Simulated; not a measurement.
# KTmH4: a closer look at a trial structure

The task, for KTmH4: compute bands, density of states and charges.

Method: DFT PBE, scalar-relativistic, plane waves, PAW; 4f electrons in the core of a trivalent norm-conserving potential.

**1. The system as given**

The structure is tetragonal, space group P4/mmm (No. 123). The conventional cell has a = 3.322 Å, b = 3.322 Å, c = 6.867 Å, α = 90.00°, β = 90.00°, γ = 90.00°. K (site symmetry 4/mmm) is surrounded by 10 H at 2.39 to 2.48 Å. Tm (site symmetry 4/mmm) is surrounded by 8 H at 2.54 Å. Around H (site symmetry 4mm) lie 1 H at 0.89 Å. H (site symmetry 4mm) is surrounded by 1 H at 1.91 Å and 1 K at 2.48 Å and 4 Tm at 2.54 Å.

Structure file:

```
CELL_PARAMETERS angstrom
3.32183 0.00000 0.00000
0.00000 3.32183 0.00000
0.00000 0.00000 6.86747
ATOMIC_POSITIONS crystal
K 0.50000 0.50000 0.50000
Tm 0.00000 0.00000 0.00000
H 0.00000 0.00000 0.56497
H 0.50000 0.50000 0.13929
H 0.50000 0.50000 0.86071
H 0.00000 0.00000 0.43503
```

It is the end of an earlier relaxation with the same method, from a database cell with other species swapped in; it is a trial structure. At a tolerance of 0.05 Å it has space group P4/mmm (No. 123); it has 12.63 Å³/atom, an uncorrected energy of +0.10 eV/atom over the elements.

**2. Static run: bands, density of states and charges**

input.yaml

```yaml
crystal:
  lattice:
    - [3.3218282956, 0.0, 0.0]
    - [0.0, 3.3218282956, 0.0]
    - [0.0, 0.0, 6.8674690419]
  atoms:
    - { symbol: K, position: [0.5, 0.5, 0.5] }
    - { symbol: Tm, position: [0.0, 0.0, 0.0] }
    - { symbol: H, position: [0.0, 0.0, 0.5649680414] }
    - { symbol: H, position: [0.5, 0.5, 0.1392913967] }
    - { symbol: H, position: [0.5, 0.5, 0.8607086033] }
    - { symbol: H, position: [0.0, 0.0, 0.4350319586] }
basis:
  ecutwfc: 690
kpoints:
  mp_grid: { grid: [12, 12, 6] }
  band_path:
    path:
      - [[0.0, 0.0, 0.0], [0.0, 0.5, 0.0], [0.5, 0.5, 0.0], [0.0, 0.0, 0.0], [0.0, 0.0, 0.5], [0.0, 0.5, 0.5], [0.5, 0.5, 0.5], [0.0, 0.0, 0.5]]
      - [[0.0, 0.5, 0.0], [0.0, 0.5, 0.5]]
      - [[0.5, 0.5, 0.0], [0.5, 0.5, 0.5]]
    npoints: 14
hamiltonian:
  xc: pbe
  pseudopotentials:
    kind: paw
    paw: { Tm: "pseudopotentials/pbe/nc/lanthanide_3plus/Tm.nc.paw" }
scf:
  occupations: { method: gaussian, width: 0.1 }
  n_extra_bands: 15
output:
  forces: true
  stress: true
  eigenvalues: true
  populations: true
  dos: { projected: true, de: 0.02, nscf_kmesh: { grid: [15, 15, 8] } }
  bader: true
```

Run with:

```
$ dft run input.yaml --threads 1 --pin off --max-ram 2560MiB --backend cpu --events-out ev --progress --plain --runs-dir out
```

The program printed:

```text
Error: output.bader: true with hamiltonian.pseudopotentials: <unaugmented record beside PAW files> — this reads the all-electron partial waves of every species, and a norm-conserving record has none; drop the request, or put every species on PAW files
```

Run time: 0.22 s. Hardware: 1 thread of Intel Xeon at 2.50GHz (Skylake/Cascade Lake), shared host; peak memory 0.074 GiB.

The input was turned down before any cycle.

**3. Electronic structure at the relaxed geometry**

Changes to input.yaml since step 2:

```diff
@@ -16,8 +16,2 @@
   mp_grid: { grid: [12, 12, 6] }
-  band_path:
-    path:
-      - [[0.0, 0.0, 0.0], [0.0, 0.5, 0.0], [0.5, 0.5, 0.0], [0.0, 0.0, 0.0], [0.0, 0.0, 0.5], [0.0, 0.5, 0.5], [0.5, 0.5, 0.5], [0.0, 0.0, 0.5]]
-      - [[0.0, 0.5, 0.0], [0.0, 0.5, 0.5]]
-      - [[0.5, 0.5, 0.0], [0.5, 0.5, 0.5]]
-    npoints: 14
 hamiltonian:
@@ -36,2 +30,6 @@
   dos: { projected: true, de: 0.02, nscf_kmesh: { grid: [15, 15, 8] } }
-  bader: true
+  bader: false
+  write_density: true
+  write_potential: true
+  elf: true
+  volumetric_format: npy
```

Run with:

```
$ dft run input.yaml --threads 1 --pin off --max-ram 2560MiB --backend cpu --events-out ev --progress --plain --runs-dir out
```

The program printed (excerpt; [...] marks lines left out):

```text
Warning: RAYON_NUM_THREADS=1 ignored (pool sized by the plan → 1); use --threads N
Tm: read from a norm-conserving record beside PAW files; such a site has no one-centre terms, and under a hybrid no exact exchange with its core (scaled_semilocal), whatever hamiltonian.pseudopotentials.frozen_core_exchange says
scf.n_extra_bands = 15 over 12 filled bands (N_el = 24.0): the run solves 27 bands
[...]
Pseudopotentials: kind: paw
Pseudopotential: K, paw, valence charge 9, recommended cutoff 420 eV (normal), K.paw
Pseudopotential: Tm, nc, valence charge 11, recommended cutoff 680.284656 eV (normal), <dir>
Pseudopotential: H, paw, valence charge 1, recommended cutoff 420 eV (normal), H.paw
Functional definition: PBE
[...]
Crystal: 6 atoms, lattice volume = 75.779 Å³
Basis set: ecut = 690 eV, 3077 PW (Γ), exchange–correlation on 60×60×120 points (8 copies of the dense FFT grid, shifted against one another)
[...]
E sigma→0 (E₀):  -2848.546277 eV
Entropy (-TS):   -0.016713 eV (-2.785 meV/atom)
Fermi energy:    7.170683 eV
[...]
--- Forces (eV/Å), atoms counted from 1 ---
  atom   1  K      0.00000000     0.00000000     0.00000000
  atom   2  Tm    -0.00000000     0.00000000     0.00000000
  atom   3  H      0.00000000     0.00000000     0.00595803
  atom   4  H      0.00000000     0.00000000     0.00049629
  atom   5  H      0.00000000     0.00000000    -0.00049629
  atom   6  H      0.00000000     0.00000000    -0.00595803
[...]
--- Stress (GPa, compression-positive) ---
       -0.007318       0.000000       0.000000
        0.000000      -0.007318       0.000000
        0.000000       0.000000       0.007450
  P = ⅓ Tr σ = -0.0024 GPa (-0.024 kbar)
--- Band table (eV; the first three rows and the last of 112) ---
[... band rows left out ...]
[...]
--- Löwdin populations: 6 sites ---
  site symbol       q [e]
     0      K      8.1851
     1     Tm     10.8807
     2      H      1.1627
     3      H      1.2039
     4      H      1.2039
     5      H      1.1627
  spilling = 0.008376 (of n_electrons = 24.000000)
```

It took 96 s on 1 thread of Intel Xeon at 2.50GHz (Skylake/Cascade Lake), shared host; peak memory 0.74 GiB.

By site:

| atom | Löwdin electrons |
| --- | --- |
| K1 | 8.19 |
| Tm2 | 10.88 |
| H3 | 1.16 |
| H4 | 1.20 |
| H5 | 1.20 |
| H6 | 1.16 |

The Löwdin counts miss 0.20 of the 24 electrons, which the atomic orbitals do not span, so they are no charges.

States per cell in windows of 1 eV, from dos.tsv and pdos.tsv (zero at the Fermi level):

```csv
from,to,total,K 4s,Tm 6s,Tm 5d,H 1s
-8,-7,1.02,0.01,0.03,0.02,0.83
-7,-6,0.48,0.01,0.15,0.04,0.26
-6,-5,1.34,0.02,0.12,0.32,0.83
-5,-4,0.11,0.00,0.00,0.01,0.10
-4,-3,1.25,0.05,0.00,0.43,0.72
-3,-2,0.64,0.01,0.01,0.26,0.35
-2,-1,0.57,0.00,0.13,0.24,0.18
-1,0,1.51,0.00,0.22,0.79,0.36
0,1,1.82,0.01,0.11,1.22,0.31
1,2,1.44,0.07,0.08,0.96,0.18
2,3,3.07,0.25,0.13,1.68,0.30
3,4,2.39,0.24,0.06,1.18,0.29
4,5,2.90,0.22,0.10,1.22,0.52
5,6,3.74,0.16,0.27,0.62,0.42
```

Below -8 eV lie 17 or so more states.

Density in a lattice plane of the grid's cell (edges 3.32 and 6.87 Å, at 0.000 of the third edge), which holds Tm and H.

Ten even steps from ' ' (0.03 e/Å³) to '@' (3.24 e/Å³):
```
%%@@##::          ::##@@
##++--..          ..--++
....                  ..
                        
                        
                        
                        
--..                  ..
++--..              ..--
==::..              ..::
++--..              ..--
--..                  ..
                        
                        
                        
                        
....                  ..
##++--..          ..--++
%%@@##::          ::##@@
--##@@==..      ..==@@##
```
Columns run along the first of these edges and rows up along the second, over one cell in 12 and 20 even steps from the bottom left corner. Atoms in the plane (fractional): Tm at (0.00, 0.00), H at (0.00, 0.56), H at (0.00, 0.44).

ELF in the same plane.

Ten even steps from ' ' (0.00) to '@' (0.99):
```
++##%%**::..::..::**%%##
%%%%**--....::....--**%%
==--..  ....::....  ..--
..........::::::........
----::::..........::::--
****==::....  ....::==**
@@%%##--..      ..--##%%
@@@@@@==          ==@@@@
@@@@@@++          ++@@@@
@@@@@@==          ==@@@@
@@@@@@++          ++@@@@
@@@@@@==          ==@@@@
@@%%##--..      ..--##%%
****==::....  ....::==**
----::::..........::::--
..........::::::........
==--..  ....::....  ..--
%%%%**--....::....--**%%
++##%%**::..::..::**%%##
  --%%##--..::..--##%%--
```
Columns run along the first of these edges and rows up along the second, over one cell in 12 and 20 even steps from the bottom left corner. Atoms in the plane (fractional): Tm at (0.00, 0.00), H at (0.00, 0.56), H at (0.00, 0.44).

Both are smooth fields of the valence electrons: close to the nuclei they are not physical.

Maxima of ELF outside the ion cores: 1.00 at H.

**4. The same system, input altered**

Changes to input.yaml since step 3:

```diff
@@ -15,3 +15,3 @@
 kpoints:
-  mp_grid: { grid: [12, 12, 6] }
+  mp_grid: { grid: [12, 11, 7] }
 hamiltonian:
@@ -23,13 +23,6 @@
   occupations: { method: gaussian, width: 0.1 }
-  n_extra_bands: 15
+  max_iter: 80
 output:
   forces: true
+  eigenvalues: true
   stress: true
-  eigenvalues: true
-  populations: true
-  dos: { projected: true, de: 0.02, nscf_kmesh: { grid: [15, 15, 8] } }
-  bader: false
-  write_density: true
-  write_potential: true
-  elf: true
-  volumetric_format: npy
```

Run with:

```
$ dft run input.yaml --threads 1 --pin off --max-ram 2560MiB --backend cpu --events-out ev --progress --plain --runs-dir out
```

The program printed (excerpt; [...] marks lines left out):

```text
Warning: crystal.symmetry: narrowed to the stabiliser of the k-point mesh — unitary ops 16 → 8; excluded 8 operations that carry a point of the 12×11×7 mesh (shift [0, 0, 0]) off the mesh (the run samples exactly the mesh kpoints.mp_grid names, as under crystal.symmetry.detect: false, and [...]
Warning: RAYON_NUM_THREADS=1 ignored (pool sized by the plan → 1); use --threads N
Tm: read from a norm-conserving record beside PAW files; such a site has no one-centre terms, and under a hybrid no exact exchange with its core (scaled_semilocal), whatever hamiltonian.pseudopotentials.frozen_core_exchange says
[...]
[... 5 set-up lines as earlier in the session ...]
[...]
Crystal: 6 atoms, lattice volume = 75.779 Å³
[...]
SCF iter   8: F=-2848.559969 eV  HF=-2848.559969 eV  |F-HF|=2.75e-8  |Δ(HF+E_count)|=   3.30e-7  Δρ=8.99e-6  dr2=6.96e-8  ethr=4.17e-10  ⟨swp⟩=9.0  Hψ=16816  notcnv=0
[...]
SCF converged after 8 iterations
Free energy (F): -2848.559969 eV
[...]
E sigma→0 (E₀):  -2848.552728 eV
Entropy (-TS):   -0.014482 eV (-2.414 meV/atom)
Fermi energy:    7.159810 eV
[...]
--- Forces (eV/Å), atoms counted from 1 ---
  atom   1  K      0.00000000     0.00000000     0.00000000
  atom   2  Tm     0.00000000     0.00000000     0.00000000
  atom   3  H      0.00000000     0.00000000     0.00965213
  atom   4  H      0.00000000     0.00000000     0.00056538
  atom   5  H      0.00000000     0.00000000    -0.00056538
  atom   6  H      0.00000000     0.00000000    -0.00965213
[...]
--- Stress (GPa, compression-positive) ---
       -0.030028       0.000000       0.000000
        0.000000       0.064919       0.000000
        0.000000       0.000000      -0.038051
  P = ⅓ Tr σ = -0.0011 GPa (-0.011 kbar)
--- Band table (eV; the first three rows and the last of 168) ---
  k-point 0: bands = ["-46.1424", "-24.0315", "-18.9537", "-18.6705", "-18.6687", "-7.4973", "-7.2669", "-7.2668", "-1.8766", "-0.0247", "3.9874", "6.8765", "7.7262", "9.2482", "10.7671", "10.7683", "10.9906", "12.5066"]
[...]
```

It took 50 s on 1 thread of Intel Xeon at 2.50GHz (Skylake/Cascade Lake), shared host; peak memory 0.62 GiB.

**5. Can this result be trusted?**

The program finished normally, with warnings (mixed paw set, symmetry narrowed by mesh). Its log warns: «crystal.symmetry: narrowed to the stabiliser of the k-point mesh — unitary ops 16 → 8; excluded 8 operations that carry a point of the 12×11×7 mesh (shift [0, 0 ...»

The suspect setting: kpoints.mp_grid.grid is [12, 11, 7]. Unequal divisions along equivalent axes break the crystal's symmetry in the sampling.

To undo it: set kpoints.mp_grid.grid to [12, 12, 6].

| run | ending | energy change | pressure (GPa) | gap (eV) | force (eV/Å) | cycles | time |
| --- | --- | --- | --- | --- | --- | --- | --- |
| step 3 | converged | 0 | 0.0 | 0.00 | 0.01 | 8 | 96 s |
| altered | converged | -0.9 meV/atom | 0.0 | 0.00 | 0.01 | 8 | 50 s |

Changing the k-point mesh moves the energy by -0.9 meV/atom. The energy is not variational in the mesh, so the sign tells nothing.

**6. Results**

```
                 quantity                 value
                      gap          none (metal)
states at the Fermi level  3.68 per eV per cell
```

**Reading.** Bands cross the Fermi level: a metal at this level of theory. Of the projected weight within 0.25 eV of the Fermi level, the largest part is Tm 5d (70 %) and H 1s (23 %). Spin-orbit coupling is left out, which matters for the bands of Tm. The lanthanide's 4f electrons sit in the core of its potential, so it is trivalent by construction and shows no f bands or moments.

